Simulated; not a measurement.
# Molecular dynamics of CrFeB₂

The input (input.yaml):

```yaml
accuracy: low
crystal:
  lattice:
    - [-3.032462, -4.245679, 0.0]
    - [3.032462, -4.245679, 0.0]
    - [0.0, 0.0, 5.668539]
  atoms:
    - { symbol: Cr, position: [0.4369695, 0.4369695, 0.679685] }
    - { symbol: Cr, position: [0.0630305, 0.0630305, 0.179685] }
    - { symbol: Fe, position: [0.0678815, 0.5678815, 0.321138] }
    - { symbol: Fe, position: [0.9321185, 0.4321185, 0.821138] }
    - { symbol: B, position: [0.185809, 0.185809, 0.534369] }
    - { symbol: B, position: [0.314191, 0.314191, 0.034369] }
    - { symbol: B, position: [0.821895, 0.321895, 0.464809] }
    - { symbol: B, position: [0.178105, 0.678105, 0.964809] }
    - { symbol: Cr, position: [0.9369695, 0.9369695, 0.679685] }
    - { symbol: Cr, position: [0.5630305, 0.5630305, 0.179685] }
    - { symbol: Fe, position: [0.5678815, 0.0678815, 0.321138] }
    - { symbol: Fe, position: [0.4321185, 0.9321185, 0.821138] }
    - { symbol: B, position: [0.685809, 0.685809, 0.534369] }
    - { symbol: B, position: [0.814191, 0.814191, 0.034369] }
    - { symbol: B, position: [0.321895, 0.821895, 0.464809] }
    - { symbol: B, position: [0.678105, 0.178105, 0.964809] }
basis:
  ecutwfc: 500.0
kpoints:
  mp_grid: { grid: [2, 2, 2] }
hamiltonian:
  xc: r2scan
scf:
  occupations: { method: fermi_dirac, width: 0.3 }
  lower_state_search: "off"
md:
  timestep: 0.75
  n_steps: 110
  ensemble: nvt_langevin
  temperature: 3500.0
  initial_velocities: maxwell_boltzmann
  seed: 870599
  friction: 0.02
```

Launched with:

```bash
$ dft run input.yaml --threads 2 --pin off --max-ram 5120MiB --backend cpu --events-out ev --progress --plain --runs-dir out
```

It starts from an unrelaxed structure (largest force component 0.25 eV/Å).

Output, in part (one step line in 2):

```
md step     0: t =     0.00 fs  T =  3281.2 K  F+E_penalty+E_count = -32730.18370250 eV  E_kin = 6.786150 eV  (24 SCF iters)
md step     2: t =     1.50 fs  T =  3054.0 K  F+E_penalty+E_count = -32730.13094456 eV  E_kin = 6.316209 eV  (22 SCF iters)
md step     4: t =     3.00 fs  T =  3186.1 K  F+E_penalty+E_count = -32729.97162616 eV  E_kin = 6.589332 eV  (22 SCF iters)
md step     6: t =     4.50 fs  T =  2875.5 K  F+E_penalty+E_count = -32729.72181468 eV  E_kin = 5.947027 eV  (17 SCF iters)
md step     8: t =     6.00 fs  T =  2278.4 K  F+E_penalty+E_count = -32729.41986239 eV  E_kin = 4.712000 eV  (16 SCF iters)
md step    10: t =     7.50 fs  T =  2180.9 K  F+E_penalty+E_count = -32729.08638125 eV  E_kin = 4.510481 eV  (24 SCF iters)
md step    12: t =     9.00 fs  T =  2258.0 K  F+E_penalty+E_count = -32728.71406098 eV  E_kin = 4.669940 eV  (14 SCF iters)
md step    14: t =    10.50 fs  T =  1901.9 K  F+E_penalty+E_count = -32728.39370989 eV  E_kin = 3.933492 eV  (16 SCF iters)
md step    16: t =    12.00 fs  T =  1591.1 K  F+E_penalty+E_count = -32728.14763890 eV  E_kin = 3.290645 eV  (18 SCF iters)
md step    18: t =    13.50 fs  T =  1752.4 K  F+E_penalty+E_count = -32727.92637739 eV  E_kin = 3.624227 eV  (16 SCF iters)
md step    20: t =    15.00 fs  T =  1853.1 K  F+E_penalty+E_count = -32727.72884837 eV  E_kin = 3.832531 eV  (23 SCF iters)
md step    22: t =    16.50 fs  T =  1850.3 K  F+E_penalty+E_count = -32727.51642193 eV  E_kin = 3.826710 eV  (16 SCF iters)
md step    24: t =    18.00 fs  T =  1703.8 K  F+E_penalty+E_count = -32727.35525802 eV  E_kin = 3.523650 eV  (14 SCF iters)
md step    26: t =    19.50 fs  T =  1549.5 K  F+E_penalty+E_count = -32727.22803657 eV  E_kin = 3.204569 eV  (18 SCF iters)
md step    28: t =    21.00 fs  T =  1687.9 K  F+E_penalty+E_count = -32727.11446751 eV  E_kin = 3.490890 eV  (14 SCF iters)
md step    30: t =    22.50 fs  T =  1875.0 K  F+E_penalty+E_count = -32726.98227895 eV  E_kin = 3.877794 eV  (20 SCF iters)
md step    32: t =    24.00 fs  T =  1934.8 K  F+E_penalty+E_count = -32726.89037581 eV  E_kin = 4.001396 eV  (16 SCF iters)
md step    34: t =    25.50 fs  T =  1901.3 K  F+E_penalty+E_count = -32726.82518131 eV  E_kin = 3.932170 eV  (17 SCF iters)
md step    36: t =    27.00 fs  T =  2376.9 K  F+E_penalty+E_count = -32726.75330694 eV  E_kin = 4.915867 eV  (14 SCF iters)
md step    38: t =    28.50 fs  T =  2157.7 K  F+E_penalty+E_count = -32726.66906326 eV  E_kin = 4.462461 eV  (14 SCF iters)
md step    40: t =    30.00 fs  T =  2415.5 K  F+E_penalty+E_count = -32726.60076069 eV  E_kin = 4.995550 eV  (21 SCF iters)
md step    42: t =    31.50 fs  T =  2574.3 K  F+E_penalty+E_count = -32726.55510434 eV  E_kin = 5.324100 eV  (18 SCF iters)
md step    44: t =    33.00 fs  T =  2938.0 K  F+E_penalty+E_count = -32726.51466393 eV  E_kin = 6.076230 eV  (14 SCF iters)
md step    46: t =    34.50 fs  T =  3176.4 K  F+E_penalty+E_count = -32726.46036281 eV  E_kin = 6.569366 eV  (15 SCF iters)
md step    48: t =    36.00 fs  T =  3343.9 K  F+E_penalty+E_count = -32726.33829435 eV  E_kin = 6.915675 eV  (14 SCF iters)
md step    50: t =    37.50 fs  T =  3049.6 K  F+E_penalty+E_count = -32726.11223075 eV  E_kin = 6.307021 eV  (23 SCF iters)
md step    52: t =    39.00 fs  T =  2762.9 K  F+E_penalty+E_count = -32725.84870169 eV  E_kin = 5.714020 eV  (18 SCF iters)
md step    54: t =    40.50 fs  T =  2930.2 K  F+E_penalty+E_count = -32725.66912428 eV  E_kin = 6.060111 eV  (16 SCF iters)
md step    56: t =    42.00 fs  T =  2985.5 K  F+E_penalty+E_count = -32725.57053810 eV  E_kin = 6.174529 eV  (16 SCF iters)
md step    58: t =    43.50 fs  T =  2790.6 K  F+E_penalty+E_count = -32725.47856152 eV  E_kin = 5.771394 eV  (15 SCF iters)
md step    60: t =    45.00 fs  T =  2501.6 K  F+E_penalty+E_count = -32725.32492029 eV  E_kin = 5.173666 eV  (22 SCF iters)
md step    62: t =    46.50 fs  T =  2086.4 K  F+E_penalty+E_count = -32725.16344374 eV  E_kin = 4.314951 eV  (14 SCF iters)
md step    64: t =    48.00 fs  T =  2078.8 K  F+E_penalty+E_count = -32724.95550748 eV  E_kin = 4.299294 eV  (18 SCF iters)
md step    66: t =    49.50 fs  T =  2082.3 K  F+E_penalty+E_count = -32724.73373457 eV  E_kin = 4.306485 eV  (14 SCF iters)
md step    68: t =    51.00 fs  T =  1978.0 K  F+E_penalty+E_count = -32724.52618222 eV  E_kin = 4.090756 eV  (14 SCF iters)
md step    70: t =    52.50 fs  T =  1779.7 K  F+E_penalty+E_count = -32724.37698345 eV  E_kin = 3.680703 eV  (19 SCF iters)
md step    72: t =    54.00 fs  T =  1798.2 K  F+E_penalty+E_count = -32724.26038962 eV  E_kin = 3.718939 eV  (14 SCF iters)
md step    74: t =    55.50 fs  T =  1926.3 K  F+E_penalty+E_count = -32724.14150841 eV  E_kin = 3.983798 eV  (17 SCF iters)
md step    76: t =    57.00 fs  T =  1971.9 K  F+E_penalty+E_count = -32724.09759283 eV  E_kin = 4.078188 eV  (14 SCF iters)
md step    78: t =    58.50 fs  T =  1922.4 K  F+E_penalty+E_count = -32724.13678955 eV  E_kin = 3.975813 eV  (15 SCF iters)
md step    80: t =    60.00 fs  T =  2068.3 K  F+E_penalty+E_count = -32724.19980314 eV  E_kin = 4.277648 eV  (23 SCF iters)
md step    82: t =    61.50 fs  T =  2076.3 K  F+E_penalty+E_count = -32724.25672656 eV  E_kin = 4.294180 eV  (14 SCF iters)
md step    84: t =    63.00 fs  T =  2382.6 K  F+E_penalty+E_count = -32724.28026340 eV  E_kin = 4.927548 eV  (14 SCF iters)
md step    86: t =    64.50 fs  T =  2294.4 K  F+E_penalty+E_count = -32724.26154048 eV  E_kin = 4.745271 eV  (14 SCF iters)
md step    88: t =    66.00 fs  T =  2384.4 K  F+E_penalty+E_count = -32724.20388662 eV  E_kin = 4.931409 eV  (14 SCF iters)
md step    90: t =    67.50 fs  T =  2138.0 K  F+E_penalty+E_count = -32724.10406223 eV  E_kin = 4.421817 eV  (25 SCF iters)
md step    92: t =    69.00 fs  T =  1928.8 K  F+E_penalty+E_count = -32723.93432089 eV  E_kin = 3.989078 eV  (15 SCF iters)
md step    94: t =    70.50 fs  T =  1771.1 K  F+E_penalty+E_count = -32723.71067556 eV  E_kin = 3.662983 eV  (16 SCF iters)
md step    96: t =    72.00 fs  T =  1904.7 K  F+E_penalty+E_count = -32723.56064934 eV  E_kin = 3.939145 eV  (15 SCF iters)
md step    98: t =    73.50 fs  T =  1842.8 K  F+E_penalty+E_count = -32723.47694286 eV  E_kin = 3.811247 eV  (18 SCF iters)
md step   100: t =    75.00 fs  T =  1758.6 K  F+E_penalty+E_count = -32723.51037949 eV  E_kin = 3.636977 eV  (22 SCF iters)
md step   102: t =    76.50 fs  T =  2136.9 K  F+E_penalty+E_count = -32723.61588234 eV  E_kin = 4.419512 eV  (15 SCF iters)
md step   104: t =    78.00 fs  T =  2582.6 K  F+E_penalty+E_count = -32723.69945864 eV  E_kin = 5.341313 eV  (15 SCF iters)
md step   106: t =    79.50 fs  T =  2873.7 K  F+E_penalty+E_count = -32723.64240283 eV  E_kin = 5.943257 eV  (14 SCF iters)
md step   108: t =    81.00 fs  T =  2643.5 K  F+E_penalty+E_count = -32723.46929319 eV  E_kin = 5.467284 eV  (14 SCF iters)
md step   110: t =    82.50 fs  T =  2363.3 K  F+E_penalty+E_count = -32723.34646889 eV  E_kin = 4.887696 eV  (21 SCF iters)
```

All steps were run. The mean temperature of the second half is 37 % below the set value. A run of 0.083 ps of so small a system gives no equilibrium averages. Spin polarisation was left off. Limits of this set-up: coarse k mesh, magnetic elements without spin, low accuracy level.

Mean squared displacements from the first frame to the last, about the centre of mass: Cr 0.13 Å², Fe 0.31 Å², B 0.19 Å².

Last frame:

```xyz
16
Lattice="-3.0325 -4.2457 0.0000 3.0325 -4.2457 0.0000 0.0000 0.0000 5.6685" Properties=species:S:1:pos:R:3
Cr -0.142 -4.235 3.785
Cr 0.339 -0.517 0.977
Fe 0.900 -2.789 1.963
Fe -1.178 -6.309 4.463
B -0.026 -1.871 3.614
B 0.108 -2.865 -0.303
B -1.454 -5.198 2.564
B 1.558 -3.724 5.679
Cr 0.213 -8.246 3.875
Cr -0.304 -4.755 0.961
Fe -1.525 -2.491 1.570
Fe 1.430 -5.642 5.183
B 0.025 -6.084 2.863
B -0.053 -6.859 0.322
B 1.621 -5.084 3.252
B -1.254 -3.382 5.277
```

Time of the run: 17 min on 2 threads of Intel(R) Xeon(R) Platinum 8488C (Sapphire Rapids), with other jobs on the host, peak memory 0.98 GiB.
